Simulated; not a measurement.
# RbScS2: response to strain, part 2 of 2

RbScS2 is deformed so: equal xx and yy strain of +2 %. What stress and forces result, by LAPW, PAW and all-electron datasets made for the crystal?

DFT PBEsol; a database cell (COD). «Crystal datasets» are all-electron PAW datasets made for this crystal. The steps go on from the part before.

### Step 5. Datasets made for this crystal

The input, input.yaml:

```yaml
crystal:
  lattice:
    - [1.9532488468, 1.1277087474, 7.552]
    - [-1.9532488468, 1.1277087474, 7.552]
    - [0.0, -2.255417495, 7.552]
  atoms:
    - { symbol: Rb, position: [0.0, 0.0, 0.0] }
    - { symbol: Sc, position: [0.5, 0.5, 0.5] }
    - { symbol: S, position: [0.22811, 0.22811, 0.22811] }
    - { symbol: S, position: [0.77189, 0.77189, 0.77189] }
kpoints:
  mp_grid: { grid: [9, 9, 9] }
scf:
  occupations: { method: fermi_dirac, width: 0.01 }
hamiltonian:
  xc: pbesol
  pseudopotentials: { kind: all_electron, datasets: crystal }
output:
  forces: true
  stress: true
  eigenvalues: true
  efg: { contact_densities: true }
```

Started as:

```console
$ dft run input.yaml --threads 1 --pin off --max-ram 4096MiB --backend cpu --events-out ev --progress --plain --runs-dir out
```

The log of the run:

```text
basis.fft_grid_basis auto: the FFT boxes are laid along the combinations [[1, 0, -1], [0, 1, -1], [0, 0, 1]] of the cell's own vectors, 3.906, 3.906 and 7.882 Å long. The dense box has 20×20×40 points. Along the cell's own vectors, as sized, it would have 40×40×40, 4.00 times as many. Of the 12 symmetry operations that the crystal satisfies within crystal.symmetry.tolerance (time reversal apart; of a slab, those that keep its plane) the dense box along the cell's own vectors carries 12, and the one as laid loses 8 of those. basis.fft_grid_basis: typed keeps the cell's own vectors: state it where this run's energies or levels are differenced outside the engine with another run's, or held beside a run that keeps those vectors.
hamiltonian.pseudopotentials.datasets: crystal makes datasets for this crystal and solves the spheres of its atoms anew in each pass: cutoff 240.0 eV, the density's 960.0 eV; for an error of 0.50 meV an atom under PBE, 2.0 meV for the cell; an energy difference from a run of another recipe may be off by several times the error for the cell, under r2SCAN by more, where some 0.1 meV an atom stays at smaller errors; S in spheres of 1.270 Å, 6 of its electrons in bands; Sc in spheres of 1.376 Å, 11 of its electrons in bands; Rb in spheres of 1.376 Å, 9 of its electrons in bands
Rb: output.efg is read without spin–orbit coupling, which moves field gradients at and beside such atoms by some per cent and up to a factor of two; PAW files take it under magnetization.noncollinear and magnetization.spin_orbit
Engine: dft
Pseudopotentials: kind: all_electron
Pseudopotential: Rb, paw, valence charge 9, recommended cutoff 240 eV (normal), Koelling and Harmon's equation, gaussian nucleus
Pseudopotential: Sc, paw, valence charge 11, recommended cutoff 240 eV (normal), Koelling and Harmon's equation, gaussian nucleus
Pseudopotential: S, paw, valence charge 6, recommended cutoff 240 eV (normal), Koelling and Harmon's equation, gaussian nucleus
Functional definition: PBEsol
  exchange = pbesol_x
  correlation = pbesol_c
Crystal: 4 atoms, lattice volume = 99.809 Å³
Basis set: ecut = 240 eV, 817 PW (Γ), FFT grids on a1−a3, a2−a3, a3, exchange–correlation on 40×40×80 points (8 copies of the dense FFT grid, shifted against one another)
Bands: 20, of which v1, the nominal top of the filled ones, is band 16 counted from 1 (15 counted from 0)
Symmetry: 12 space group operations
Space group: R-3m (ITA 166), of the structure as read, at distance tolerance 4.6e-5 Å
k-points: 85 of 729
Non-local potential: Rb, projectors of the file, l = 0: 2, l = 1: 2, l = 2: 2
Non-local potential: Sc, projectors of the file, l = 0: 3, l = 1: 2, l = 2: 2
Non-local potential: S, projectors of the file, l = 0: 1, l = 1: 1, l = 2: 2
PAW form: soft (Blöchl's): semilocal exchange-correlation on the pseudo side does not see the compensation charge
PAW one-centre angular grid: Rb, 110 points (default); XC on its mesh's 1897 points in the sphere
PAW one-centre angular grid: Sc, 590 points (default); XC on its mesh's 1957 points in the sphere
PAW one-centre angular grid: S, 110 points (default); XC on its mesh's 1963 points in the sphere
Initial density: superposition of atomic densities (neutral atoms: chi_scale 0, normalization atom)
Initial wavefunctions: pseudopotential atomic-orbital guess
Functional: x = pbesol(κ = 0.804, μ = 0.12345679012345678), c = pbesol(β = 0.046)
iter 1 solved again at ethr=1.29e-2 eV; its pass at ethr=1.00e-1 eV (dr2=4.14e0 eV) is discarded
SCF iter   1: F=—  HF=-123542.609482 eV  |F-HF|=—  |Δ(HF+E_count)|=         —  Δρ=4.36e-2  dr2=4.06e0  ethr=1.29e-2  ⟨swp⟩=3.6  Hψ=8489  notcnv=0
preconditioner: auto → Resta (q_TF=auto, 2.257 Å⁻¹)  ε∞=4.3  [insulator: Δε(μ)=3.063 eV  Ē_g=9.568 eV  σ=0.010 eV  W_gap=1.00  n_scr=22 (ndim 8)  ℏωp=17.4 eV  f_vac=0.000  D(μ)=0.00/eV (n_scr^D=0)  ε∞_Penn≈4.3]
SCF iter   2: F=—  HF=-123541.601218 eV  |F-HF|=—  |Δ(HF+E_count)|=    1.01e0  Δρ=1.59e-2  dr2=5.76e-1  ethr=1.27e-2  ⟨swp⟩=4.3  Hψ=4577  notcnv=0  defer=13
SCF iter   3: F=—  HF=-123541.481483 eV  |F-HF|=—  |Δ(HF+E_count)|=   1.20e-1  Δρ=7.90e-3  dr2=1.11e-1  ethr=1.80e-3  ⟨swp⟩=3.9  Hψ=4505  notcnv=0  defer=29
SCF iter   4: F=—  HF=-123541.468551 eV  |F-HF|=—  |Δ(HF+E_count)|=   1.29e-2  Δρ=2.83e-3  dr2=1.25e-2  ethr=3.46e-4  ⟨swp⟩=4.5  Hψ=4498  notcnv=0  defer=29
SCF iter   5: F=—  HF=-123541.470044 eV  |F-HF|=—  |Δ(HF+E_count)|=   1.49e-3  Δρ=9.18e-4  dr2=1.48e-3  ethr=3.91e-5  ⟨swp⟩=5.3  Hψ=4846  notcnv=0  defer=41
iter 6 solved again at ethr=2.58e-7 eV; its pass at ethr=4.62e-6 eV (dr2=8.27e-5 eV) is discarded
SCF iter   6: F=—  HF=-123541.470194 eV  |F-HF|=—  |Δ(HF+E_count)|=   1.51e-4  Δρ=2.32e-4  dr2=8.01e-5  ethr=2.58e-7  ⟨swp⟩=2.8  Hψ=8042  notcnv=0  defer=4
SCF iter   7: F=—  HF=-123541.470283 eV  |F-HF|=—  |Δ(HF+E_count)|=   8.84e-5  Δρ=5.93e-5  dr2=5.91e-6  ethr=2.50e-7  ⟨swp⟩=3.1  Hψ=3782  notcnv=0  defer=6
SCF iter   8: F=—  HF=-123541.470289 eV  |F-HF|=—  |Δ(HF+E_count)|=   6.34e-6  Δρ=2.55e-5  dr2=9.86e-7  ethr=1.85e-8  ⟨swp⟩=4.1  Hψ=4693  notcnv=0  defer=3
SCF iter   9: F=—  HF=-123541.470289 eV  |F-HF|=—  |Δ(HF+E_count)|=   1.20e-7  Δρ=4.68e-6  dr2=5.43e-8  ethr=3.08e-9  ⟨swp⟩=3.8  Hψ=3575  notcnv=0  defer=3
SCF iter  10: F=-123541.470305 eV  HF=-123541.470304 eV  |F-HF|=9.23e-8  |Δ(HF+E_count)|=   1.53e-5  Δρ=1.27e-5  dr2=2.97e-8  ethr=1.70e-10  ⟨swp⟩=4.6  Hψ=4736  notcnv=0  defer=1
SCF 1 converged in 10 iterations: F = -123541.470300 eV  dr2 = 2.97e-8
  Residual-converged pass: ⟨swp⟩=3.8  Hψ=3440  notcnv=0  max |occ|·‖R‖ = 6.5e-6 eV (tolerance 6.7e-6 eV)  dr2=2.98e-8  dr2_onsite=6.46e-8  max |Δocc| = 0.0e0
SCF converged after 10 iterations
Free energy (F): -123541.470300 eV
Harris-Foulkes:  -123541.470300 eV  (|F-HF|=9.23e-8)
Internal energy: -123541.470300 eV  (E = F + TS)
E sigma→0 (E₀):  -123541.470300 eV
Past the cutoff: the bands carry plane waves up to 1.75 times it, of which those up to 1.5 times it add -0.000220 eV an atom, each by itself; the spheres take 0.000078 eV an atom off the energy for waves past 1.75 times it
By the cutoff:   a pressure is off by up to 0.005 GPa (1.2 times the spheres' own share and the shells' term, over an atom's volume, and 0.004 GPa: a bound that held against runs at twice the plane waves)
Past the cutoffs: a stress includes 0.0008 GPa for waves and charges beyond them, in addition to the slope of what the spheres take
In the spheres:  the bands' charges fall short by 3.7e-6 e at most (sound up to 1e-3)
Fermi energy:    7.711871 eV
--- Per-component energies (eV) ---
  The terms above E_closure are by the made datasets' own strengths, without shells solved beside the bands.
--- Forces (eV/Å), atoms counted from 1 ---
  atom   1  Rb     0.00000000     0.00000000     0.00000000
  atom   2  Sc     0.00000000     0.00000000     0.00000000
  atom   3  S      0.00000000     0.00000000    -0.24518065
  atom   4  S      0.00000000    -0.00000000     0.24518065
  max |Σ_I F_I| component: 2.89e-19 eV/Å
--- Stress (GPa, compression-positive) ---
       -3.477889       0.000000       0.000000
        0.000000      -3.477889      -0.000000
        0.000000      -0.000000      -2.531349
  P = ⅓ Tr σ = -3.1624 GPa (-31.624 kbar)
--- PAW observables at the nuclei: V_zz in 10²¹ V/m², potentials from the cell's mean, atoms counted from 1 ---
  atom   1  Rb V_zz =    -7.539486   η = 0.0000   by run symmetry: allowed
            electrostatic potential = -5303.991356 V   contact ρ = 361413.994902 e/Å³
  atom   2  Sc V_zz =    +0.778270   η = 0.0000   by run symmetry: allowed
            electrostatic potential = -2364.256121 V   contact ρ = 48471.986750 e/Å³
  atom   3  S  V_zz =    -0.690482   η = 0.0000   by run symmetry: allowed
            electrostatic potential = -1631.805357 V   contact ρ = 19716.541377 e/Å³
  atom   4  S  V_zz =    -0.690482   η = 0.0000   by run symmetry: allowed
            electrostatic potential = -1631.805357 V   contact ρ = 19716.541377 e/Å³
--- Band table (eV; the first three rows and the last of 85) ---
  k-point 0: bands = ["-42.0737", "-20.7799", "-20.7121", "-20.7121", "-19.2671", "-4.9035", "-4.5823", "-3.1128", "-3.1128", "-2.7010", "3.6414", "5.1504", "5.1504", "6.5829", "6.8352", "6.8352", "9.2404", "9.2404"]
  k-point 1: bands = ["-42.0732", "-20.7785", "-20.7196", "-20.7137", "-19.2582", "-4.8464", "-4.5269", "-3.1936", "-3.1341", "-2.7443", "3.7842", "4.9732", "5.1806", "6.2478", "6.5962", "6.6492", "9.2407", "9.4407"]
  k-point 2: bands = ["-42.0720", "-20.7747", "-20.7387", "-20.7180", "-19.2356", "-4.6877", "-4.4079", "-3.3638", "-3.1874", "-2.8534", "4.0842", "4.6133", "5.2566", "5.2869", "6.2783", "6.4820", "9.1155", "9.7917"]
  k-point 84: bands = ["-42.0732", "-20.7785", "-20.7196", "-20.7137", "-19.2580", "-5.0951", "-4.0791", "-3.1616", "-3.1342", "-3.0172", "4.1814", "4.7967", "5.2074", "6.0803", "6.2978", "6.5919", "9.2099", "9.4432"]
```

Wall time 29 s (1 thread of Arm Neoverse V2, shared host); peak memory 0.84 GiB.

In short: pressure -3.16 GPa; gap on the k mesh 1.76 eV (an odd mesh misses the zone boundary); largest force 0.245 eV/Å; Vzz Rb1 -7.54 (η = 0.00), Sc2 0.78 (η = 0.00), S3 -0.69 (η = 0.00) (10²¹ V/m²).

### Step 6. Stress and forces compared

Stress (GPa, compression positive):

```
          method     xx     yy     zz    yz    xz    xy
            LAPW  -3.48  -3.48  -2.53  0.00  0.00  0.00
             PAW  -3.48  -3.48  -2.53  0.00  0.00  0.00
crystal datasets  -3.48  -3.48  -2.53  0.00  0.00  0.00
```

Forces (eV/Å):

```
atom  LAPW x  LAPW y  LAPW z  PAW x  PAW y   PAW z  crystal datasets x  crystal datasets y  crystal datasets z
 Rb1   0.000   0.000   0.000  0.000  0.000   0.000               0.000               0.000               0.000
 Sc2   0.000   0.000   0.000  0.000  0.000   0.000               0.000               0.000               0.000
  S3   0.000   0.000  -0.245  0.000  0.000  -0.246               0.000               0.000              -0.245
  S4   0.000   0.000   0.245  0.000  0.000   0.246               0.000               0.000               0.245
```

```
          method  pressure (GPa)  gap on the k mesh (eV)  largest force (eV/Å)  Vzz Rb1 (10²¹ V/m²)  Vzz Sc2 (10²¹ V/m²)  Vzz S3 (10²¹ V/m²)  SCF cycles, by the record's count
            LAPW           -3.16                    1.76                 0.245                    –                    –                   –                                 10
             PAW           -3.17                    1.76                 0.246                -7.64                 0.74               -0.69                                  7
crystal datasets           -3.16                    1.76                 0.245                -7.54                 0.78               -0.69                                 10
```

### Step 7. Outcome

What follows sums up all 2 parts.

| quantity | value |
| --- | --- |
| pressure | LAPW -3.16, PAW -3.17, crystal datasets -3.16 GPa |
| largest shear or deviatoric stress (LAPW) | 0.63 GPa |

The largest part of the stress beyond the pressure is 0.63 GPa in size, in the zz component; the atoms are carried along and not relaxed. No run of the undeformed cell stands beside it, so pressure and stress hold what the given cell had before the change, as far as its symmetry allows. PAW: stress within 0.01 GPa of LAPW, forces within 1 meV/Å. Crystal datasets: stress within 0.01 GPa of LAPW, forces within 1 meV/Å.
